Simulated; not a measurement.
# AlAs+ (quartet): from Hartree-Fock to the top rungs at distance Al1–As2 = 4.110 Å, cc-pVDZ

Aim: climb from Hartree-Fock through coupled cluster and multireference methods for AlAs+ (quartet) at one geometry and basis, and see what each rung misses.

Method: cc-pVDZ, core rule «outside noble gas», up to 19 orbitals frozen; program: unnamed code, Gaussian basis.

Plan: UHF; CCSD(T) on ROHF; CCSD(T) on UHF; BCCD(T) on ROHF; CISD; CCSDT(Q) on ROHF; CCSDT(Q) on UHF; CASSCF and MRCISD+Q, 5 electrons in 5 orbitals; CASSCF and NEVPT2, 5 electrons in 5 orbitals; CASSCF and MRCISD+Q, 7 electrons in 8 orbitals; CASSCF and NEVPT2, 7 electrons in 8 orbitals; Full CI.

16 further runs of the same task are left out: 2 for a known fault of the program, 13 that didn't finish, 1 set aside as unsound or not needed.

### Step 1. The system

The geometry derives from a PBE0/def2-TZVP stationary point (not a proven minimum). One bond is set to the value named and the two fragments are kept rigid. No spin-orbit coupling is included. The filled d shell of As may be among the frozen orbitals whatever the setting's name suggests; the logs give the count.

2 atoms, charge 1, spin multiplicity 4.

Atoms are counted from 1 here; the program's logs count them from 0.

No contacts short enough for the rule that draws bonds.

Geometry (Å):

```xyz
2
charge 1, multiplicity 4
Al    0.0000    0.0000    0.0000
As    0.0000    0.0000    4.1100
```

In the tables R marks a restricted open-shell determinant and U an unrestricted one; 'pair' is the active space of 5 electrons in 5 orbitals; 'valence' is the active space of 7 electrons in 8 orbitals; energies count from the table's Hartree-Fock row.

### Step 2. UHF

Input file in.yaml:

```yaml
crystal:
  periodic: [false, false, false]
  atoms:
    - {symbol: Al, position_ang: [0.000000, 0.000000, 0.000000]}
    - {symbol: As, position_ang: [0.000000, 0.000000, 4.110000]}
basis:
  gaussian: {orbitals: cc-pVDZ}
total_charge: 1
magnetization: {spin_polarized: true, initial_magnetization: 3}
hamiltonian: {xc: hf}
output: {orbitals: {seedname: orbitals}}
```

The run is started by

```sh
> dft run in.yaml --threads 1 --pin off --events-out ev --progress --plain --max-ram 2393MiB
```

Standard output:

```text
Functional definition: HF
  name "HF"
  cite "Fock, Z. Phys. 61, 126 (1930) doi:10.1007/BF01340294"
  parent pbe
  exchange = exact_x
  correlation = 0
511 factors; integrals over basis functions are off by at most 3.0e-4 eV
mean field evaluation 1: about -67370.3995 eV, gradient 7.2e0 eV
mean field evaluation 2: about -67370.4031 eV, gradient 7.2e0 eV
mean field evaluation 4: about -67371.0161 eV, gradient 5.5e-1 eV
mean field evaluation 8: about -67371.0227 eV, gradient 2.4e-5 eV
mean field evaluation 16: about -67368.4205 eV, gradient 7.3e0 eV
mean field -67371.02268756 eV, -2475.8394180486 hartree, gradient 3.4e-5 eV, S^2 3.752174; 0 other end points of the search recorded, 0 dependent functions left out
reference -67371.02268756 eV, -2475.8394180486 hartree; 24, 21 occupied and 21, 24 virtual orbitals, 511 factors
Total energy: -67371.02268756 eV, -2475.8394180486 hartree
```

Wall time 0.66 s (1 thread of Arm Neoverse V2, shared host).

From the report: ⟨S²⟩ of the determinant 3.752 (pure quartet: 3.75).

### Step 3. CCSD(T) on ROHF

Input file in.yaml:

```yaml
crystal:
  periodic: [false, false, false]
  atoms:
    - {symbol: Al, position_ang: [0.000000, 0.000000, 0.000000]}
    - {symbol: As, position_ang: [0.000000, 0.000000, 4.110000]}
basis:
  gaussian: {orbitals: cc-pVDZ}
total_charge: 1
magnetization: {spin_polarized: false, initial_magnetization: 3}
correlation: {method: ccsd_t, electrons: outside_noble_gas}
```

Launched as before.

Standard output, cut to the lines that bear on the results:

```text
Functional definition: HF
  name "HF"
  cite "Fock, Z. Phys. 61, 126 (1930) doi:10.1007/BF01340294"
  parent pbe
[...]
511 factors; integrals over basis functions are off by at most 3.0e-4 eV
[...]
mean field -67371.00005510 eV, -2475.8385863209 hartree, gradient 3.1e-6 eV, S^2 3.750000; 0 other end points of the search recorded, 0 dependent functions left out
[...]
19 core orbitals not correlated: weight in the atoms' cores, before any rotation towards them, 1.000 or more for the frozen orbitals, at most 0.000 for the correlated occupied ones
reference -67371.00005510 eV, -2475.8385863209 hartree; 5, 2 occupied and 21, 24 virtual orbitals, 511 factors
second order -2.20822314 eV of doubles, -0.00154245 eV of singles
cycle   1  -2.74163737 eV  change   -5.3e-1 eV  update   6.9e-2
[...]
cycle  11  -2.97439958 eV  change    1.8e-6 eV  update   4.2e-6
perturbative correction -0.02664159 eV, -0.0009790602 hartree
Total energy: -67374.00109627 eV, -2475.9488725496 hartree
```

Wall time 0.93 s (1 thread of Arm Neoverse V2, shared host).

From the report: correlation -3.0010 eV; T1 0.007; largest double amplitude 0.11.

### Step 4. CCSD(T) on UHF

Edit in.yaml of step 3 so:

```diff
@@ -8,3 +8,3 @@
 total_charge: 1
-magnetization: {spin_polarized: false, initial_magnetization: 3}
+magnetization: {spin_polarized: true, initial_magnetization: 3}
 correlation: {method: ccsd_t, electrons: outside_noble_gas}
```

Same command.

Standard output, cut to the lines that bear on the results:

```text
Functional definition: HF
  name "HF"
  cite "Fock, Z. Phys. 61, 126 (1930) doi:10.1007/BF01340294"
  parent pbe
[...]
511 factors; integrals over basis functions are off by at most 3.0e-4 eV
[...]
mean field -67371.02268756 eV, -2475.8394180486 hartree, gradient 2.3e-6 eV, S^2 3.752174; 2 other end points of the search recorded, 0 dependent functions left out
19 core orbitals not correlated: weight in the atoms' cores, before any rotation towards them, 1.000 or more for the frozen orbitals, at most 0.000 for the correlated occupied ones
reference -67371.02268756 eV, -2475.8394180486 hartree; 5, 2 occupied and 21, 24 virtual orbitals, 511 factors
second order -2.20122041 eV of doubles, -0.00000000 eV of singles
cycle   1  -2.73353232 eV  change   -5.3e-1 eV  update   6.9e-2
[...]
cycle  11  -2.96787278 eV  change    2.2e-6 eV  update   4.1e-6
perturbative correction -0.02650150 eV, -0.0009739123 hartree
Total energy: -67374.01706185 eV, -2475.9494592739 hartree
```

Run time: 0.9 s. Hardware: 1 thread of Arm Neoverse V2, shared host.

From the report: ⟨S²⟩ of the determinant 3.752 (pure quartet: 3.75); correlation -2.9944 eV; T1 0.008; largest double amplitude 0.11.

### Step 5. BCCD(T) on ROHF

Edit in.yaml of step 4 so:

```diff
@@ -8,3 +8,3 @@
 total_charge: 1
-magnetization: {spin_polarized: true, initial_magnetization: 3}
-correlation: {method: ccsd_t, electrons: outside_noble_gas}
+magnetization: {spin_polarized: false, initial_magnetization: 3}
+correlation: {method: bccd_t, electrons: outside_noble_gas}
```

The command is unchanged.

Standard output, cut to the lines that bear on the results:

```text
Functional definition: HF
  name "HF"
  cite "Fock, Z. Phys. 61, 126 (1930) doi:10.1007/BF01340294"
  parent pbe
[...]
511 factors; integrals over basis functions are off by at most 3.0e-4 eV
[...]
mean field -67371.00005510 eV, -2475.8385863209 hartree, gradient 3.1e-6 eV, S^2 3.750000; 0 other end points of the search recorded, 0 dependent functions left out
[...]
19 core orbitals not correlated: weight in the atoms' cores, before any rotation towards them, 1.000 or more for the frozen orbitals, at most 0.000 for the correlated occupied ones
reference -67371.00005510 eV, -2475.8385863209 hartree; 5, 2 occupied and 21, 24 virtual orbitals, 511 factors
second order -2.20822314 eV of doubles, -0.00154245 eV of singles
cycle   1  -2.74285564 eV  change   -5.3e-1 eV  update   6.9e-2
[...]
cycle  11  -2.97424855 eV  change    1.8e-6 eV  update   4.3e-6
perturbative correction -0.02685529 eV, -0.0009869138 hartree
Total energy: -67374.00115894 eV, -2475.9488748529 hartree
```

It took 1.1 s on 1 thread of Arm Neoverse V2, shared host.

From the report: correlation -3.0011 eV; largest double amplitude 0.11.

### Step 6. CISD

Edit in.yaml of step 5 so:

```diff
@@ -9,2 +9,2 @@
 magnetization: {spin_polarized: false, initial_magnetization: 3}
-correlation: {method: bccd_t, electrons: outside_noble_gas}
+correlation: {active_space: {ras: {orbitals: [2, 3, 21], electrons: 7, max_holes: 2, max_particles: 2}, fixed_orbitals: true}}
```

Launched as before.

Standard output:

```text
Functional definition: HF
  name "HF"
  cite "Fock, Z. Phys. 61, 126 (1930) doi:10.1007/BF01340294"
  parent pbe
  exchange = exact_x
  correlation = 0
511 factors; integrals over basis functions are off by at most 3.0e-4 eV
mean field evaluation 1: about -67370.5896 eV, gradient 7.2e0 eV
mean field evaluation 2: about -67370.5912 eV, gradient 7.2e0 eV
mean field evaluation 4: about -67370.9905 eV, gradient 8.4e-1 eV
mean field evaluation 8: about -67371.0001 eV, gradient 9.3e-4 eV
mean field -67371.00005510 eV, -2475.8385863209 hartree, gradient 3.1e-6 eV, S^2 3.750000; 0 other end points of the search recorded, 0 dependent functions left out
reference -67371.00005510 eV, -2475.8385863209 hartree; 24, 21 occupied and 21, 24 virtual orbitals, 511 factors
state -67373.82014694 eV, -2475.9422227845 hartree
Total energy: -67373.82014694 eV, -2475.9422227845 hartree
```

Run time: 1.4 s. Hardware: 1 thread of Arm Neoverse V2, shared host.

From the report: 6,478 determinants.

### Step 7. CCSDT(Q) on ROHF

Edit in.yaml of step 6 so:

```diff
@@ -9,2 +9,2 @@
 magnetization: {spin_polarized: false, initial_magnetization: 3}
-correlation: {active_space: {ras: {orbitals: [2, 3, 21], electrons: 7, max_holes: 2, max_particles: 2}, fixed_orbitals: true}}
+correlation: {method: ccsdt_q, electrons: outside_noble_gas}
```

Same command.

Standard output, cut to the lines that bear on the results:

```text
Functional definition: HF
  name "HF"
  cite "Fock, Z. Phys. 61, 126 (1930) doi:10.1007/BF01340294"
  parent pbe
[...]
829 factors; integrals over basis functions are off by at most 1.5e-7 eV
[...]
mean field -67371.00006465 eV, -2475.8385866719 hartree, gradient 3.6e-6 eV, S^2 3.750000; 0 other end points of the search recorded, 0 dependent functions left out
[...]
19 core orbitals not correlated: weight in the atoms' cores, before any rotation towards them, 1.000 or more for the frozen orbitals, at most 0.000 for the correlated occupied ones
reference -67371.00006465 eV, -2475.8385866719 hartree; 5, 2 occupied and 21, 24 virtual orbitals, 829 factors
second order -2.20824096 eV of doubles, -0.00154242 eV of singles
cycle   1  -2.74165018 eV  change   -5.3e-1 eV  update   7.0e-2
[...]
cycle  20  -3.00829002 eV  change   -2.3e-8 eV  update   4.7e-7
perturbative correction -0.00192856 eV, -0.0000708732 hartree
Total energy: -67374.01028323 eV, -2475.9492101642 hartree
```

It took 4 s on 1 thread of Arm Neoverse V2, shared host.

From the report: correlation -3.0102 eV; T1 0.008; largest double amplitude 0.11.

### Step 8. CCSDT(Q) on UHF

Edit in.yaml of step 7 so:

```diff
@@ -8,3 +8,3 @@
 total_charge: 1
-magnetization: {spin_polarized: false, initial_magnetization: 3}
+magnetization: {spin_polarized: true, initial_magnetization: 3}
 correlation: {method: ccsdt_q, electrons: outside_noble_gas}
```

Same command.

Standard output, cut to the lines that bear on the results:

```text
Functional definition: HF
  name "HF"
  cite "Fock, Z. Phys. 61, 126 (1930) doi:10.1007/BF01340294"
  parent pbe
[...]
829 factors; integrals over basis functions are off by at most 1.5e-7 eV
[...]
mean field -67371.02269677 eV, -2475.8394183871 hartree, gradient 3.7e-6 eV, S^2 3.752174; 4 other end points of the search recorded, 0 dependent functions left out
19 core orbitals not correlated: weight in the atoms' cores, before any rotation towards them, 1.000 or more for the frozen orbitals, at most 0.000 for the correlated occupied ones
reference -67371.02269677 eV, -2475.8394183871 hartree; 5, 2 occupied and 21, 24 virtual orbitals, 829 factors
second order -2.20123859 eV of doubles, -0.00000000 eV of singles
cycle   1  -2.73354582 eV  change   -5.3e-1 eV  update   7.0e-2
[...]
cycle  20  -3.00159835 eV  change   -6.4e-8 eV  update   5.2e-7
perturbative correction -0.00191285 eV, -0.0000702961 hartree
Total energy: -67374.02620798 eV, -2475.9497953880 hartree
```

Wall time 3.6 s (1 thread of Arm Neoverse V2, shared host).

From the report: ⟨S²⟩ of the determinant 3.752 (pure quartet: 3.75); correlation -3.0035 eV; T1 0.008; largest double amplitude 0.11.

(Continued in part 2 of 2.)
